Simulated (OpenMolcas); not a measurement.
# Pt⁵⁺ among point charges: CASSCF and CASPT2 levels and susceptibility, part 2 of 2

How does a field of 6 point charges split the states of Pt⁵⁺, and what χT follows?

OpenMolcas 26.06; ANO-RCC-VDZP, DKH2, active space 5 electrons in 5 orbitals (5d), orbitals: per spin and parity. Surroundings: 6 point charges of -1.5 e arranged as an octahedron (Oh), 2.03 Å from the ion. The steps go on from the part before.

**7. CASPT2: IPEA 0.25, imaginary shift 0.1 (closed shells correlated: 5s 5p)**

a.inp reads:

```
>>> COPY JOB001 $Project.JobIph
&CASPT2
Multistate=1 1
Frozen=14 16
IPEA=0.25
Imaginary=0.1
MaxIter=60
WThr=0.0 0.3 0.05
PrWF=0.5
NoMix
>>> COPY JOB002 $Project.JobIph
&CASPT2
Multistate=24 1 2 3 4 5 6 7 8 9 10 11 12 13 14 15 16 17 18 19 20 21 22
23 24
NoMult
Frozen=14 16
IPEA=0.25
Imaginary=0.1
MaxIter=60
WThr=0.0 0.3 0.05
PrWF=0.5
NoMix
>>> COPY JOB003 $Project.JobIph
&CASPT2
Multistate=75 1 2 3 4 5 6 7 8 9 10 11 12 13 14 15 16 17 18 19 20 21 22
23 24 25 26 27 28 29 30 31 32 33 34 35 36 37 38 39 40 41 42 43 44 45 46
47 48 49 50 51 52 53 54 55 56 57 58 59 60 61 62 63 64 65 66 67 68 69 70
71 72 73 74 75
NoMult
Frozen=14 16
IPEA=0.25
Imaginary=0.1
MaxIter=60
WThr=0.0 0.3 0.05
PrWF=0.5
NoMix
```

Command:

```console
$ OMP_NUM_THREADS=1 MOLCAS_MEM=1689 MOLCAS_PROJECT=a pymolcas a.inp > a.log
```

The log of the run:

```text
Orbital specifications:
      -----------------------

      Symmetry species                           1   2
                                                ag  au
      Frozen orbitals                           14  16
      Inactive orbitals                          1   3
      Active orbitals                            5   0
      Secondary orbitals                         7  13
      Deleted orbitals                           0   0
      Number of basis functions                 27  32
Type of calculation                        SS-CASPT2
      Fock operator                              state-specific
      IPEA shift                                 0.25
      Real shift                                 0.00
      Imaginary shift                            0.10
      The input orbitals will be transformed to quasi-canonical
Reference energy:      -18402.0384630797
      E2 (Non-variational):      -0.1712983623
      Shift correction:          -0.0000655262
      E2 (Variational):          -0.1713638886
      Total energy:          -18402.2098269683
      Residual norm:              0.0000000273
      Reference weight:           0.96852
      Contributions to the CASPT2 correlation energy
      Active & Virtual Only:         -0.0367843047
      One Inactive Excited:          -0.0890762289
      Two Inactive Excited:          -0.0454378288
::    CASPT2 Root  1     Total energy: -18402.20982697
Orbital specifications:
      -----------------------

      Symmetry species                           1   2
                                                ag  au
      Frozen orbitals                           14  16
      Inactive orbitals                          1   3
      Active orbitals                            5   0
      Secondary orbitals                         7  13
      Deleted orbitals                           0   0
      Number of basis functions                 27  32
Type of calculation                        SS-CASPT2
      Fock operator                              state-specific
      IPEA shift                                 0.25
      Real shift                                 0.00
      Imaginary shift                            0.10
      The input orbitals will be transformed to quasi-canonical
Reference energy:      -18401.9154575186
      E2 (Non-variational):      -0.1799067873
      Shift correction:          -0.0000787679
      E2 (Variational):          -0.1799855551
      Total energy:          -18402.0954430737
      Residual norm:              0.0000005757
      Reference weight:           0.96631
      Contributions to the CASPT2 correlation energy
      Active & Virtual Only:         -0.0414727176
      One Inactive Excited:          -0.0906423288
      Two Inactive Excited:          -0.0477917408
Reference energy:      -18401.9154575186
      E2 (Non-variational):      -0.1796267012
      Shift correction:          -0.0000784134
      E2 (Variational):          -0.1797051146
      Total energy:          -18402.0951626332
      Residual norm:              0.0000005925
      Reference weight:           0.96642
      Contributions to the CASPT2 correlation energy
      Active & Virtual Only:         -0.0413619139
      One Inactive Excited:          -0.0905272682
      Two Inactive Excited:          -0.0477375191
::    CASPT2 Root  1     Total energy: -18402.09544307
::    CASPT2 Root  2     Total energy: -18402.09516263
::    CASPT2 Root  3     Total energy: -18402.09500201
::    CASPT2 Root  4     Total energy: -18402.08483944
::    CASPT2 Root  5     Total energy: -18402.08486882
::    CASPT2 Root  6     Total energy: -18402.08485688
::    CASPT2 Root  7     Total energy: -18402.08130126
::    CASPT2 Root  8     Total energy: -18402.08125733
::    CASPT2 Root  9     Total energy: -18402.08039343
::    CASPT2 Root 10     Total energy: -18402.06161958
::    CASPT2 Root 11     Total energy: -18402.06161543
::    CASPT2 Root 12     Total energy: -18402.06162641
::    CASPT2 Root 13     Total energy: -18402.05646060
::    CASPT2 Root 14     Total energy: -18402.05645702
::    CASPT2 Root 15     Total energy: -18402.04877339
::    CASPT2 Root 16     Total energy: -18402.04903388
::    CASPT2 Root 17     Total energy: -18402.04857877
::    CASPT2 Root 18     Total energy: -18401.99961823
::    CASPT2 Root 19     Total energy: -18401.99972858
::    CASPT2 Root 20     Total energy: -18402.00001531
::    CASPT2 Root 21     Total energy: -18401.99818623
::    CASPT2 Root 22     Total energy: -18401.98995394
::    CASPT2 Root 23     Total energy: -18401.98996571
::    CASPT2 Root 24     Total energy: -18401.98991306
Orbital specifications:
      -----------------------

      Symmetry species                           1   2
                                                ag  au
      Frozen orbitals                           14  16
      Inactive orbitals                          1   3
      Active orbitals                            5   0
      Secondary orbitals                         7  13
      Deleted orbitals                           0   0
      Number of basis functions                 27  32
Type of calculation                        SS-CASPT2
      Fock operator                              state-specific
      IPEA shift                                 0.25
      Real shift                                 0.00
      Imaginary shift                            0.10
      The input orbitals will be transformed to quasi-canonical
Reference energy:      -18401.8639955678
      E2 (Non-variational):      -0.1799361750
      Shift correction:          -0.0000710346
      E2 (Variational):          -0.1800072096
      Total energy:          -18402.0440027774
      Residual norm:              0.0000002196
      Reference weight:           0.96699
      Contributions to the CASPT2 correlation energy
      Active & Virtual Only:         -0.0405610365
      One Inactive Excited:          -0.0935103308
      Two Inactive Excited:          -0.0458648077
Reference energy:      -18401.8639955678
      E2 (Non-variational):      -0.1797906472
      Shift correction:          -0.0000709010
      E2 (Variational):          -0.1798615482
      Total energy:          -18402.0438571160
      Residual norm:              0.0000002157
      Reference weight:           0.96705
      Contributions to the CASPT2 correlation energy
      Active & Virtual Only:         -0.0404736684
      One Inactive Excited:          -0.0934849386
      Two Inactive Excited:          -0.0458320402
::    CASPT2 Root  1     Total energy: -18402.04400278
::    CASPT2 Root  2     Total energy: -18402.04385712
::    CASPT2 Root  3     Total energy: -18402.04391700
::    CASPT2 Root  4     Total energy: -18402.03481494
::    CASPT2 Root  5     Total energy: -18402.03237391
::    CASPT2 Root  6     Total energy: -18402.03254196
::    CASPT2 Root  7     Total energy: -18402.03230219
::    CASPT2 Root  8     Total energy: -18402.03005355
::    CASPT2 Root  9     Total energy: -18402.02994800
::    CASPT2 Root 10     Total energy: -18402.02996772
::    CASPT2 Root 11     Total energy: -18402.02555815
::    CASPT2 Root 12     Total energy: -18402.02552579
::    CASPT2 Root 13     Total energy: -18402.02096770
::    CASPT2 Root 14     Total energy: -18402.01534914
::    CASPT2 Root 15     Total energy: -18402.01531429
::    CASPT2 Root 16     Total energy: -18402.01546420
::    CASPT2 Root 17     Total energy: -18402.01290227
::    CASPT2 Root 18     Total energy: -18402.01289211
::    CASPT2 Root 19     Total energy: -18402.00537925
::    CASPT2 Root 20     Total energy: -18402.00540069
::    CASPT2 Root 21     Total energy: -18402.00542059
::    CASPT2 Root 22     Total energy: -18401.99583366
::    CASPT2 Root 23     Total energy: -18401.99592703
::    CASPT2 Root 24     Total energy: -18401.99592421
::    CASPT2 Root 25     Total energy: -18401.98908115
::    CASPT2 Root 26     Total energy: -18401.98639592
::    CASPT2 Root 27     Total energy: -18401.98624862
::    CASPT2 Root 28     Total energy: -18401.98622659
::    CASPT2 Root 29     Total energy: -18401.98660149
::    CASPT2 Root 30     Total energy: -18401.98660960
```

This run took 8.2 s in all on 1 thread, shared host.

SS-CASPT2: lowest energy less the reference's lowest, -0.1714 hartree; reference weights 0.959 to 0.969.

States without spin-orbit coupling:

| state | degeneracy | E (cm-1) | free-ion L (%) |
| --- | --- | --- | --- |
| 6A1 | 1 | 0 | S (100) |
| 4T1 | 3 | 25157 | G (74) |
| 4T2 | 3 | 27428 | G (96) |
| 4E | 2 | 28213 | G (100) |
| 4A1 | 1 | 28407 | G (100) |
| 4T2 | 3 | 32528 | D (92) |
| 4E | 2 | 33660 | D (100) |
| 4T1 | 3 | 35342 | P (74) |
| 2T2 | 3 | 36411 | I (59) |
| 2A2 | 1 | 38411 | I (78) |
| 2T1 | 3 | 38939 | I (83) |
| 2T2 | 3 | 39470 | I (83) |
| 2E | 2 | 40446 | I (92) |
| 2A1 | 1 | 41450 | I (100) |
| 2T2 | 3 | 42677 | D (44) |
| 2E | 2 | 43221 | D (72) |
| 2T1 | 3 | 44866 | F (62) |
| 4T1 | 3 | 46098 | F (98) |
| 4A2 | 1 | 46450 | F (100) |
| 2T2 | 3 | 46953 | G (39) |
| 4T2 | 3 | 48259 | F (91) |
| 2A2 | 1 | 48448 | F (79) |
| 2E | 2 | 48991 | G (66) |
| 2T1 | 3 | 49061 | H (73) |

With spin-orbit coupling:

```
E (cm-1)  Degeneracy  Label  2S+1               g
       0           2     Γ7     6  3.15 3.15 3.15
     190           4     Γ8     6                
   16820           2     Γ7     4  1.98 1.98 1.98
   19860           4     Γ8     4                
   25630           4     Γ8     4                
   26010           2     Γ7     4  2.97 2.97 2.97
   26400           4     Γ8     4                
   26410           2     Γ6     4  1.39 1.39 1.39
   28160           4     Γ8     4                
   28350           2     Γ7     4  3.68 3.68 3.68
   28980           2     Γ6     4  3.77 3.77 3.77
   29150           4     Γ8     4                
   29670           2     Γ6     4  2.00 2.00 2.00
   30010           4     Γ8     4                
   30380           4     Γ8     4                
   30710           4     Γ8     4                
   31730           2     Γ7     4  1.97 1.97 1.97
   34430           2     Γ6     4  1.02 1.02 1.02
   35240           2     Γ6     4  1.96 1.96 1.96
   36290           4     Γ8     4                
   37900           2     Γ7     4  1.60 1.60 1.60
   39150           2     Γ7     4  0.01 0.01 0.01
   39190           4     Γ8     4                
   40820           4     Γ8     2
```

Powder χT (cm³ K/mol): 0.98 at 2 K, 1.04 at 5 K, 1.15 at 10 K, 1.37 at 20 K, 2.03 at 50 K, 2.92 at 100 K, 3.39 at 150 K, 3.61 at 200 K, 3.73 at 250 K, 3.80 at 300 K.

A ligand-field fit to the states below 45000 cm-1 gives 10Dq = 4676 cm-1, B = 787 cm-1 and C = 3855 cm-1 (C/B = 4.90), with a deviation of 506 cm-1.

**8. The methods side by side**

A. CASSCF
B. SS-CASPT2, IPEA 0.25, imaginary shift 0.1 (closed shells correlated: 5s 5p)

| method | ground state | first gap with spin-orbit (cm-1) | χT at 300 K |
| --- | --- | --- | --- |
| A | 6A1 | 156.4 | 3.91 |
| B | 6A1 | 190.5 | 3.80 |

**9. Outcome**

The summary covers parts 1 to 2.

| quantity | value |
| --- | --- |
| method | SS-CASPT2, IPEA 0.25, imaginary shift 0.1 (closed shells correlated: 5s 5p) |
| spin-free ground state | 6A1, 1-fold in its orbital part |
| lowest level | 2-fold Γ7, g = 3.15, 3.15, 3.15 |
| next level | 190.5 cm⁻¹ |
| χT at 300 K | 3.80 cm³ K/mol |
| effective moment at 300 K | 5.51 μB |

Cost by method:

| method | time of its own steps | time with the reference |
| --- | --- | --- |
| A. CASSCF | 28 s | 28 s |
| B. SS-CASPT2, IPEA 0.25, imaginary shift 0.1, +5s 5p | 8.2 s | 37 s |

Times are of one thread on a shared host.

The spin-free ground state (6A1) comes to 100 % from free-ion S terms and keeps the highest spin of the shell. χT at 300 K is 3.80, against 4.39 cm³ K/mol for the spin alone, so spin-orbit coupling lowers it. An active space of the d shell alone favours high spin; real ions in strong fields can be low spin. A ligand-field fit to the states below 45000 cm-1 gives 10Dq = 4676 cm-1, B = 787 cm-1 and C = 3855 cm-1 (C/B = 4.90), with a deviation of 506 cm-1. CASPT2 does not keep the components of a term degenerate, and the means are used. The field of point charges can differ much from that of real complexes. With metal d orbitals alone active, the gaps between spin states are rough; where two lie within a few thousand cm-1, their order is open. This is an electrostatic model: the charges have no orbitals.
